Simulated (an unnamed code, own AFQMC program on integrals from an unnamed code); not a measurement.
**MgSe− (quartet): AFQMC on the coupled-cluster ladder at distance Se1–Mg2 = 8.532 Å, aug-cc-pVDZ**

How near does AFQMC come to the top of the ladder for MgSe− (quartet)?

Method: aug-cc-pVDZ, frozen cores; program: unnamed code, Gaussian basis, and an in-house AFQMC program on its integrals; all values are calculated.

To be run: PBE (unrestricted); r2SCAN (unrestricted); PBE0 (unrestricted); B3LYP (unrestricted); wB97M-V (unrestricted); B2PLYP (unrestricted); CCSD(T) on UHF; CCSDT(Q) on UHF; Phaseless AFQMC, CISD trial on UHF; Phaseless AFQMC, single-determinant trial on UHF.

**1. The system**

The geometry derives from a PBE0/def2-TZVPD stationary point (not a proven minimum). One bond is set to the value named and the two fragments are kept rigid. No spin-orbit coupling is included. The filled d shell of Se may be among the frozen orbitals whatever the setting's name suggests; the logs give the count.

2 atoms, charge -1, spin multiplicity 4.

Atoms are counted from 1 here; the program's logs count them from 0.

No contacts short enough for the rule that draws bonds.

**2. PBE (unrestricted)**

Contents of in.yaml:

```yaml
crystal:
  periodic: [false, false, false]
  atoms:
    - {symbol: Se, position_ang: [0.000000, 0.000000, 0.000000]}
    - {symbol: Mg, position_ang: [0.000000, 0.000000, 8.532000]}
basis:
  gaussian: {orbitals: aug-cc-pVDZ}
total_charge: -1
magnetization: {spin_polarized: true, initial_magnetization: 3}
hamiltonian: {xc: {name: PBE}}
output: {orbitals: {seedname: orbitals}}
```

Launch:

```bash
> dft run in.yaml --threads 1 --pin off --events-out ev --progress --plain --max-ram 1843MiB
```

Output:

```text
Functional definition: PBE
  name "PBE"
  cite "Perdew, Burke & Ernzerhof, Phys. Rev. Lett. 77, 3865 (1996) doi:10.1103/PhysRevLett.77.3865"
  parent pbe
  parameter kappa = 0.804
  parameter beta = 0.06672455060314922
  exchange = pbe_x(kappa = kappa, mu = beta*pi^2/3)
  correlation = pbe_c(beta = beta)
760 factors; their error is unknown
mean field evaluation 1: about -70761.5580 eV, gradient 2.5e1 eV
mean field evaluation 2: about -70719.7743 eV, gradient 5.1e1 eV
mean field evaluation 4: about -70776.6166 eV, gradient 6.9e0 eV
mean field evaluation 8: about -70776.1524 eV, gradient 9.4e0 eV
mean field evaluation 16: about -70778.1477 eV, gradient 2.5e0 eV
mean field evaluation 32: about -70761.5580 eV, gradient 2.5e1 eV
mean field evaluation 64: about -70778.5268 eV, gradient 1.4e-6 eV
mean field evaluation 96: about -70778.5252 eV, gradient 3.1e-4 eV
mean field evaluation 128: about -70778.4303 eV, gradient 2.2e0 eV
mean field evaluation 160: about -70778.5272 eV, gradient 2.2e-4 eV
mean field evaluation 192: about -70778.5240 eV, gradient 1.7e-1 eV
mean field evaluation 224: about -70778.5200 eV, gradient 2.4e-3 eV
mean field -70778.52817254 eV, -2601.0629349315 hartree, gradient 9.9e-6 eV, S^2 3.755052; 11 other end points of the search recorded, 0 dependent functions left out
reference -70778.52823047 eV, -2601.0629370601 hartree; 25, 22 occupied and 38, 41 virtual orbitals, 760 factors
Total energy: -70778.52823047 eV, -2601.0629370601 hartree
```

Run time: 45 s. Hardware: 1 thread of Arm Neoverse V1, shared host.

From the report: ⟨S²⟩ of the determinant 3.755 (pure quartet: 3.75).

**3. r2SCAN (unrestricted)**

Changes to in.yaml since step 2:

```diff
@@ -9,3 +9,2 @@
 magnetization: {spin_polarized: true, initial_magnetization: 3}
-hamiltonian: {xc: {name: PBE}}
-output: {orbitals: {seedname: orbitals}}
+hamiltonian: {xc: {name: r2SCAN}}
```

The command is unchanged.

Output, cut to the lines that bear on the results:

```text
Functional definition: r2SCAN
  name "r2SCAN"
  cite "Furness, Kaplan, Ning, Perdew & Sun, J. Phys. Chem. Lett. 11, 8208 (2020) doi:10.1021/acs.jpclett.0c02405"
  cite "Furness, Kaplan, Ning, Perdew & Sun, J. Phys. Chem. Lett. 11, 9248 (2020) doi:10.1021/acs.jpclett.0c03077"
  parent r2scan
[...]
760 factors; their error is unknown
[...]
mean field -70790.49910470 eV, -2601.5028585741 hartree, gradient 2.9e-6 eV, S^2 3.761095; 22 other end points of the search recorded, 0 dependent functions left out
reference -70790.49926950 eV, -2601.5028646303 hartree; 25, 22 occupied and 38, 41 virtual orbitals, 760 factors
Total energy: -70790.49926950 eV, -2601.5028646303 hartree
```

Run time: 3 min. Hardware: 1 thread of Arm Neoverse V1, shared host.

From the report: ⟨S²⟩ of the determinant 3.761 (pure quartet: 3.75).

**4. PBE0 (unrestricted)**

Changes to in.yaml since step 3:

```diff
@@ -9,2 +9,3 @@
 magnetization: {spin_polarized: true, initial_magnetization: 3}
-hamiltonian: {xc: {name: r2SCAN}}
+hamiltonian: {xc: {name: PBE0}}
+output: {orbitals: {seedname: orbitals}}
```

The command is unchanged.

Output, cut to the lines that bear on the results:

```text
Functional definition: PBE0
  name "PBE0"
  cite "Adamo & Barone, J. Chem. Phys. 110, 6158 (1999) doi:10.1063/1.478522"
  cite "Perdew, Burke & Ernzerhof, Phys. Rev. Lett. 77, 3865 (1996) doi:10.1103/PhysRevLett.77.3865"
  parent pbe
[...]
672 factors; integrals over basis functions are off by at most 1.5e-4 eV
[...]
mean field -70780.88020153 eV, -2601.1493704023 hartree, gradient 3.6e-6 eV, S^2 3.759890; 27 other end points of the search recorded, 0 dependent functions left out
reference -70780.88024772 eV, -2601.1493720999 hartree; 25, 22 occupied and 38, 41 virtual orbitals, 672 factors
Total energy: -70780.88024772 eV, -2601.1493720999 hartree
```

It took 1.9 min on 1 thread of Arm Neoverse V1, shared host.

From the report: ⟨S²⟩ of the determinant 3.760 (pure quartet: 3.75).

**5. B3LYP (unrestricted)**

Changes to in.yaml since step 4:

```diff
@@ -9,3 +9,2 @@
 magnetization: {spin_polarized: true, initial_magnetization: 3}
-hamiltonian: {xc: {name: PBE0}}
-output: {orbitals: {seedname: orbitals}}
+hamiltonian: {xc: {name: B3LYP}}
```

Same command.

Output, cut to the lines that bear on the results:

```text
Functional definition: B3LYP
  name "B3LYP"
  cite "Stephens, Devlin, Chabalowski & Frisch, J. Phys. Chem. 98, 11623 (1994) doi:10.1021/j100096a001"
  cite "Becke, Phys. Rev. A 38, 3098 (1988) doi:10.1103/PhysRevA.38.3098"
  cite "Lee, Yang & Parr, Phys. Rev. B 37, 785 (1988) doi:10.1103/PhysRevB.37.785"
  cite "Vosko, Wilk & Nusair, Can. J. Phys. 58, 1200 (1980) doi:10.1139/p80-159"
[...]
672 factors; integrals over basis functions are off by at most 1.5e-4 eV
[...]
mean field -70793.16957579 eV, -2601.6009965766 hartree, gradient 6.4e-6 eV, S^2 3.758108; 28 other end points of the search recorded, 0 dependent functions left out
reference -70793.16982029 eV, -2601.6010055615 hartree; 25, 22 occupied and 38, 41 virtual orbitals, 672 factors
Total energy: -70793.16982029 eV, -2601.6010055615 hartree
```

Run time: 1.7 min. Hardware: 1 thread of Arm Neoverse V1, shared host.

From the report: ⟨S²⟩ of the determinant 3.758 (pure quartet: 3.75).

**6. wB97M-V (unrestricted)**

Changes to in.yaml since step 5:

```diff
@@ -9,2 +9,3 @@
 magnetization: {spin_polarized: true, initial_magnetization: 3}
-hamiltonian: {xc: {name: B3LYP}}
+hamiltonian: {xc: {name: wB97M-V}}
+output: {orbitals: {seedname: orbitals}}
```

The command is unchanged.

Output, cut to the lines that bear on the results:

```text
Functional definition: wB97M-V
  name "wB97M-V"
  cite "Mardirossian & Head-Gordon, J. Chem. Phys. 144, 214110 (2016) doi:10.1063/1.4952647"
  cite "Becke, J. Chem. Phys. 107, 8554 (1997) doi:10.1063/1.475007"
  cite "Vydrov & Van Voorhis, J. Chem. Phys. 133, 244103 (2010) doi:10.1063/1.3521275"
  # Of w^i u^j: cxij and so on, Table III.
[...]
  gx(w, u) = 1 - cx + cx01*u + cx10*w
  gss(w, u) = css00 + css04*u^4 + css10*w + css20*w^2 + css43*w^4*u^3
  gos(w, u) = cos00 + cos10*w + (cos20 + cos21*u)*w^2 + (cos60 + cos61*u)*w^6
[...]
      + integral(e_c_pw_mod_opposite_spin*gos(b97_w_opposite, b97_u_opposite)) + vv10(b, c)
672 factors; integrals over basis functions are off by at most 1.5e-4 eV
249 factors; integrals over basis functions are off by at most 4.5e-5 eV
[...]
mean field -70787.17414541 eV, -2601.3806685739 hartree, gradient 5.1e-6 eV, S^2 3.753490; 9 other end points of the search recorded, 0 dependent functions left out
reference -70787.17414738 eV, -2601.3806686464 hartree; 25, 22 occupied and 38, 41 virtual orbitals, 672 factors
Total energy: -70787.17414738 eV, -2601.3806686464 hartree
```

Run time: 2.1 min. Hardware: 1 thread of Arm Neoverse V1, shared host; peak memory 0.32 GiB.

From the report: ⟨S²⟩ of the determinant 3.753 (pure quartet: 3.75).

**7. B2PLYP (unrestricted)**

Changes to in.yaml since step 6:

```diff
@@ -9,3 +9,3 @@
 magnetization: {spin_polarized: true, initial_magnetization: 3}
-hamiltonian: {xc: {name: wB97M-V}}
-output: {orbitals: {seedname: orbitals}}
+hamiltonian: {xc: {name: B2PLYP}}
+correlation: {electrons: outside_noble_gas}
```

Launched as before.

Output, cut to the lines that bear on the results:

```text
Functional definition: B2PLYP
  name "B2PLYP"
  cite "Grimme, J. Chem. Phys. 124, 034108 (2006) doi:10.1063/1.2148954"
  cite "Becke, Phys. Rev. A 38, 3098 (1988) doi:10.1103/PhysRevA.38.3098"
  cite "Lee, Yang & Parr, Phys. Rev. B 37, 785 (1988) doi:10.1103/PhysRevB.37.785"
[...]
672 factors; integrals over basis functions are off by at most 1.5e-4 eV
[...]
mean field -70775.59602625 eV, -2600.9551805428 hartree, gradient 2.8e-10 eV, S^2 3.757054; 15 other end points of the search recorded, 0 dependent functions left out
19 core orbitals not correlated: weight in the atoms' cores, before any rotation towards them, 1.000 or more for the frozen orbitals, at most 0.000 for the correlated occupied ones
reference -70775.59617316 eV, -2600.9551859416 hartree; 6, 3 occupied and 38, 41 virtual orbitals, 672 factors
second order -3.53749694 eV of doubles, -0.00000000 eV of singles
Total energy: -70776.55129734 eV, -2600.9902861076 hartree
```

Wall time 2.3 min (1 thread of Arm Neoverse V1, shared host).

From the report: ⟨S²⟩ of the determinant 3.757 (pure quartet: 3.75).

**8. CCSD(T) on UHF**

Changes to in.yaml since step 7:

```diff
@@ -9,3 +9,2 @@
 magnetization: {spin_polarized: true, initial_magnetization: 3}
-hamiltonian: {xc: {name: B2PLYP}}
-correlation: {electrons: outside_noble_gas}
+correlation: {method: ccsd_t, electrons: outside_noble_gas, hamiltonian_folder: ham}
```

Launched as before.

Output, cut to the lines that bear on the results:

```text
Functional definition: HF
  name "HF"
  cite "Fock, Z. Phys. 61, 126 (1930) doi:10.1007/BF01340294"
  parent pbe
[...]
672 factors; integrals over basis functions are off by at most 1.5e-4 eV
[...]
mean field -70733.05843787 eV, -2599.3919530027 hartree, gradient 2.3e-8 eV, S^2 3.767764; 51 other end points of the search recorded, 0 dependent functions left out
determinant -70733.05843787 eV, -2599.3919530027 hartree, with singles and doubles -70736.60693062 eV, -2599.5223577061 hartree
determinant -70733.05579150 eV, -2599.3918557505 hartree, with singles and doubles -70736.60899489 eV, -2599.5224335666 hartree
determinant -70733.05454292 eV, -2599.3918098659 hartree, with singles and doubles -70736.60379826 eV, -2599.5222425939 hartree
determinant -70733.05423320 eV, -2599.3917984840 hartree, with singles and doubles -70736.61464112 eV, -2599.5226410616 hartree
[...]
determinant -70732.74757499 eV, -2599.3805290027 hartree, with singles and doubles -70736.09756859 eV, -2599.5036389967 hartree
determinant -70732.74228506 eV, -2599.3803346014 hartree, with singles and doubles -70736.09145343 eV, -2599.5034142686 hartree
determinant -70732.52627578 eV, -2599.3723964066 hartree, with singles and doubles -70736.07652387 eV, -2599.5028656176 hartree
determinant -70732.37323562 eV, -2599.3667722843 hartree, with no singles and doubles
19 core orbitals not correlated: weight in the atoms' cores, before any rotation towards them, 1.000 or more for the frozen orbitals, at most 0.000 for the correlated occupied ones
reference -70733.05423320 eV, -2599.3917984840 hartree; 6, 3 occupied and 38, 41 virtual orbitals, 672 factors
second order -2.76612144 eV of doubles, -0.00000000 eV of singles
cycle   1  -3.56049099 eV  change   -1.0e-6 eV  update   2.7e-5
cycle   2  -3.56049120 eV  change   -2.1e-7 eV  update   4.5e-6
perturbative correction -0.06607217 eV, -0.0024281076 hartree
Total energy: -70736.68079658 eV, -2599.5250722300 hartree
```

It took 1.9 min on 1 thread of Arm Neoverse V1, shared host.

From the report: ⟨S²⟩ of the determinant 3.768 (pure quartet: 3.75); correlation -3.6266 eV; T1 0.027; largest double amplitude 0.10.

This run also writes the integrals to the folder ham.

**9. CCSDT(Q) on UHF**

Changes to in.yaml since step 8:

```diff
@@ -9,2 +9,2 @@
 magnetization: {spin_polarized: true, initial_magnetization: 3}
-correlation: {method: ccsd_t, electrons: outside_noble_gas, hamiltonian_folder: ham}
+correlation: {method: ccsdt_q, electrons: outside_noble_gas}
```

Same command.

Output, cut to the lines that bear on the results:

```text
Functional definition: HF
  name "HF"
  cite "Fock, Z. Phys. 61, 126 (1930) doi:10.1007/BF01340294"
  parent pbe
[...]
1059 factors; integrals over basis functions are off by at most 2.1e-7 eV
[...]
mean field -70733.05844012 eV, -2599.3919530853 hartree, gradient 1.2e-6 eV, S^2 3.767765; 52 other end points of the search recorded, 0 dependent functions left out
determinant -70733.05844012 eV, -2599.3919530853 hartree, with singles and doubles -70736.60694190 eV, -2599.5223581207 hartree
determinant -70733.05579379 eV, -2599.3918558345 hartree, with singles and doubles -70736.60900634 eV, -2599.5224339873 hartree
determinant -70733.05454521 eV, -2599.3918099501 hartree, with singles and doubles -70736.60380947 eV, -2599.5222430059 hartree
determinant -70733.05423558 eV, -2599.3917985714 hartree, with singles and doubles -70736.61465247 eV, -2599.5226414787 hartree
[...]
determinant -70732.74759328 eV, -2599.3805296748 hartree, with singles and doubles -70736.09758830 eV, -2599.5036397211 hartree
determinant -70732.74230331 eV, -2599.3803352718 hartree, with singles and doubles -70736.09147294 eV, -2599.5034149858 hartree
determinant -70732.52627829 eV, -2599.3723964987 hartree, with singles and doubles -70736.07653175 eV, -2599.5028659070 hartree
determinant -70732.37324837 eV, -2599.3667727531 hartree, with no singles and doubles
19 core orbitals not correlated: weight in the atoms' cores, before any rotation towards them, 1.000 or more for the frozen orbitals, at most 0.000 for the correlated occupied ones
reference -70733.05423558 eV, -2599.3917985714 hartree; 6, 3 occupied and 38, 41 virtual orbitals, 1059 factors
second order -2.76612902 eV of doubles, -0.00000000 eV of singles
cycle   1  -3.31286982 eV  change   -5.5e-1 eV  update   8.8e-2
[...]
cycle  41  -3.64934260 eV  change   -2.3e-7 eV  update   1.0e-6
perturbative correction -0.00300903 eV, -0.0001105798 hartree
Total energy: -70736.70658720 eV, -2599.5260200180 hartree
```

It took 3.1 min on 1 thread of Arm Neoverse V1, shared host; peak memory 0.45 GiB.

From the report: ⟨S²⟩ of the determinant 3.768 (pure quartet: 3.75); correlation -3.6524 eV; T1 0.027; largest double amplitude 0.11.

**10. Phaseless AFQMC, CISD trial on UHF**

It reads the integrals that the CCSD(T) run on this determinant wrote.

Launch:

```bash
> afqmc ham --method phaseless --trial cisd --walkers 60 --populations 1 --least-time 40 --time-step 0.005 --steps-per-block 50 --equilibration-blocks 40 --max-blocks 300 --target-error 0.00072 --factor-cut 1e-05 --start spin_pure --seed 1392 --release-times 0.24,0.51,0.99,1.62,2.4 --release-step 0.03 --release-every 4 --taylor-order 6
```

Output:

```text
orbitals 44  electrons 6 3  factors 263 of 672
reference energy -2599.39179848 Eh
CCSD correlation -0.13084578 Eh in 15 cycles, weight of the determinant in the CISD state 0.8611
energy of the start -2599.522320 Eh
 block  time / (1/Eh)  mean weight  energy / Eh
     1     0.250  1.0002  -2599.520937
     2     0.500  1.0007  -2599.520937
     3     0.750  0.9999  -2599.521512
     4     1.000  1.0003  -2599.522258
     5     1.250  1.0006  -2599.521743
     6     1.500  0.9998  -2599.521866
     7     1.750  1.0001  -2599.522047
     8     2.000  0.9996  -2599.524857
     9     2.250  0.9997  -2599.523708
    10     2.500  1.0015  -2599.527741
    11     2.750  1.0004  -2599.528351
    16     4.000  0.9987  -2599.525053
    21     5.250  0.9994  -2599.526971
    26     6.500  1.0005  -2599.523831
    31     7.750  0.9994  -2599.524644
    36     9.000  0.9997  -2599.524881
    41    10.250  0.9994  -2599.526835
    46    11.500  1.0007  -2599.527993
    51    12.750  1.0002  -2599.531640
    56    14.000  1.0006  -2599.525388
    61    15.250  0.9978  -2599.525712
    66    16.500  1.0012  -2599.524459
    71    17.750  0.9998  -2599.526417
    76    19.000  1.0004  -2599.524537
    81    20.250  0.9995  -2599.527090
    86    21.500  1.0003  -2599.524354
    91    22.750  1.0004  -2599.525983
    96    24.000  0.9986  -2599.523637
   101    25.250  1.0011  -2599.533479
   106    26.500  0.9967  -2599.525361
   111    27.750  0.9987  -2599.524111
   116    29.000  1.0002  -2599.523082
   121    30.250  0.9995  -2599.526905
   126    31.500  0.9999  -2599.523744
   131    32.750  1.0021  -2599.526769
   136    34.000  1.0017  -2599.527904
   141    35.250  1.0000  -2599.526655
   146    36.500  1.0005  -2599.525069
   151    37.750  0.9990  -2599.523147
   156    39.000  0.9990  -2599.523233
   161    40.250  1.0010  -2599.527399
   166    41.500  1.0012  -2599.524276
   171    42.750  1.0010  -2599.528145
   176    44.000  1.0013  -2599.522154
   181    45.250  1.0003  -2599.528311
   186    46.500  0.9991  -2599.523545
   191    47.750  0.9986  -2599.528364
   196    49.000  1.0010  -2599.526601
blocks merged  error / Eh  count
     1  0.000188  160
     2  0.000229  80
     4  0.000285  40
     8  0.000340  20
    16  0.000369  10
released: time / (1/Eh)  energy / Eh  error  mean overlap
  0.24  -2599.526319  0.000487  0.9927
  0.51  -2599.526077  0.000318  0.9961
  0.99  -2599.525607  0.000301  1.0109
  1.62  -2599.525920  0.000371  1.0160
  2.40  -2599.526101  0.000430  0.9967
energy -2599.526041 +/- 0.000340 Eh
```

Energy -70736.7072 ± 0.0093 eV. Caveats: constraint bias not in the error.

**11. Phaseless AFQMC, single-determinant trial on UHF**

It reads the integrals that the CCSD(T) run on this determinant wrote.

Launch:

```bash
> afqmc ham --method phaseless --trial hf --walkers 120 --populations 1 --least-time 40 --time-step 0.005 --steps-per-block 20 --equilibration-blocks 160 --max-blocks 600 --target-error 0.00216 --factor-cut 1e-05 --start spin_pure --seed 8418 --taylor-order 6
```

Output:

```text
orbitals 44  electrons 6 3  factors 263 of 672
reference energy -2599.39179848 Eh
CCSD correlation -0.13084578 Eh in 15 cycles, weight of the determinant in the CISD state 0.8611
energy of the start -2599.391888 Eh
 block  time / (1/Eh)  mean weight  energy / Eh
     1     0.100  1.0007  -2599.410727
     2     0.200  0.9998  -2599.422566
     3     0.300  1.0010  -2599.437300
     4     0.400  1.0002  -2599.442287
     5     0.500  1.0007  -2599.446748
     6     0.600  1.0003  -2599.460119
     7     0.700  1.0006  -2599.468588
     8     0.800  1.0013  -2599.473870
     9     0.900  0.9993  -2599.483404
    10     1.000  0.9999  -2599.479118
    15     1.500  0.9996  -2599.485627
    29     2.900  1.0015  -2599.509408
    43     4.300  1.0009  -2599.548417
    57     5.700  0.9999  -2599.509355
    71     7.100  1.0000  -2599.525821
    85     8.500  0.9992  -2599.523618
    99     9.900  1.0001  -2599.544126
   113    11.300  1.0002  -2599.615694
   127    12.700  0.9994  -2599.529182
   141    14.100  0.9991  -2599.530774
   155    15.500  0.9991  -2599.516528
   169    16.900  0.9992  -2599.524464
   183    18.300  0.9989  -2599.520197
   197    19.700  0.9997  -2599.517661
   211    21.100  0.9997  -2599.514056
   225    22.500  0.9967  -2599.511003
   239    23.900  1.0016  -2599.516840
   253    25.300  1.0005  -2599.524333
   267    26.700  1.0005  -2599.513345
   281    28.100  0.9986  -2599.527658
   295    29.500  0.9986  -2599.544514
   309    30.900  1.0008  -2599.516690
   323    32.300  0.9984  -2599.521823
   337    33.700  1.0006  -2599.533051
   351    35.100  0.9994  -2599.514083
   365    36.500  1.0005  -2599.518364
   379    37.900  1.0005  -2599.521625
   393    39.300  1.0002  -2599.515669
   407    40.700  1.0008  -2599.515260
   421    42.100  0.9995  -2599.527404
   435    43.500  0.9996  -2599.524576
   449    44.900  1.0007  -2599.523742
   463    46.300  1.0015  -2599.510058
   477    47.700  1.0004  -2599.563957
   491    49.100  0.9994  -2599.525401
   505    50.500  0.9960  -2599.522078
   519    51.900  1.0008  -2599.531924
   533    53.300  1.0006  -2599.511011
   547    54.700  1.0015  -2599.524576
blocks merged  error / Eh  count
     1  0.000576  400
     2  0.000781  200
     4  0.001022  100
     8  0.001387  50
    16  0.001606  25
    32  0.001905  12
energy -2599.521032 +/- 0.001606 Eh
```

Energy -70736.5709 ± 0.0437 eV. Caveats: constraint bias not in the error.

**12. AFQMC on the ladder**

On the UHF determinant, counted from CCSDT(Q) (a yardstick, not exact):

```csv
level,energy (eV),from CCSDT(Q) (kcal/mol),statistical error (kcal/mol)
HF,-70733.0542,+84.23,
MP2,-70735.8204,+20.44,
CCSD,-70736.6147,+2.12,
CCSD(T),-70736.6808,+0.59,
CCSDT(Q),-70736.7066,0.00,
"Phaseless AFQMC, CISD trial, step 0.005, 60 walkers",-70736.7072,-0.01,0.21
"Phaseless AFQMC, single-determinant trial, step 0.005, 120 walkers",-70736.5709,+3.13,1.01
```

The functionals' totals stand on their own zeros and serve differences with other points: PBE -70778.528 eV; r2SCAN -70790.499 eV; PBE0 -70780.880 eV; B3LYP -70793.170 eV; wB97M-V -70787.174 eV; B2PLYP -70776.551 eV.

**13. Summary of results**

| quantity | value |
| --- | --- |
| CCSD(T) on UHF from CCSDT(Q) | +0.59 kcal/mol |
| Phaseless AFQMC, CISD trial on UHF from CCSDT(Q) | -0.01 ± 0.21 kcal/mol |
| Phaseless AFQMC, single-determinant trial on UHF from CCSDT(Q) | +3.13 ± 1.01 kcal/mol |

What this shows: On UHF the phaseless walk with the CISD trial lies -0.01 kcal/mol from CCSDT(Q), within three error bars. Error bars are statistical and leave out the constraint, the time step and what remains of the start.
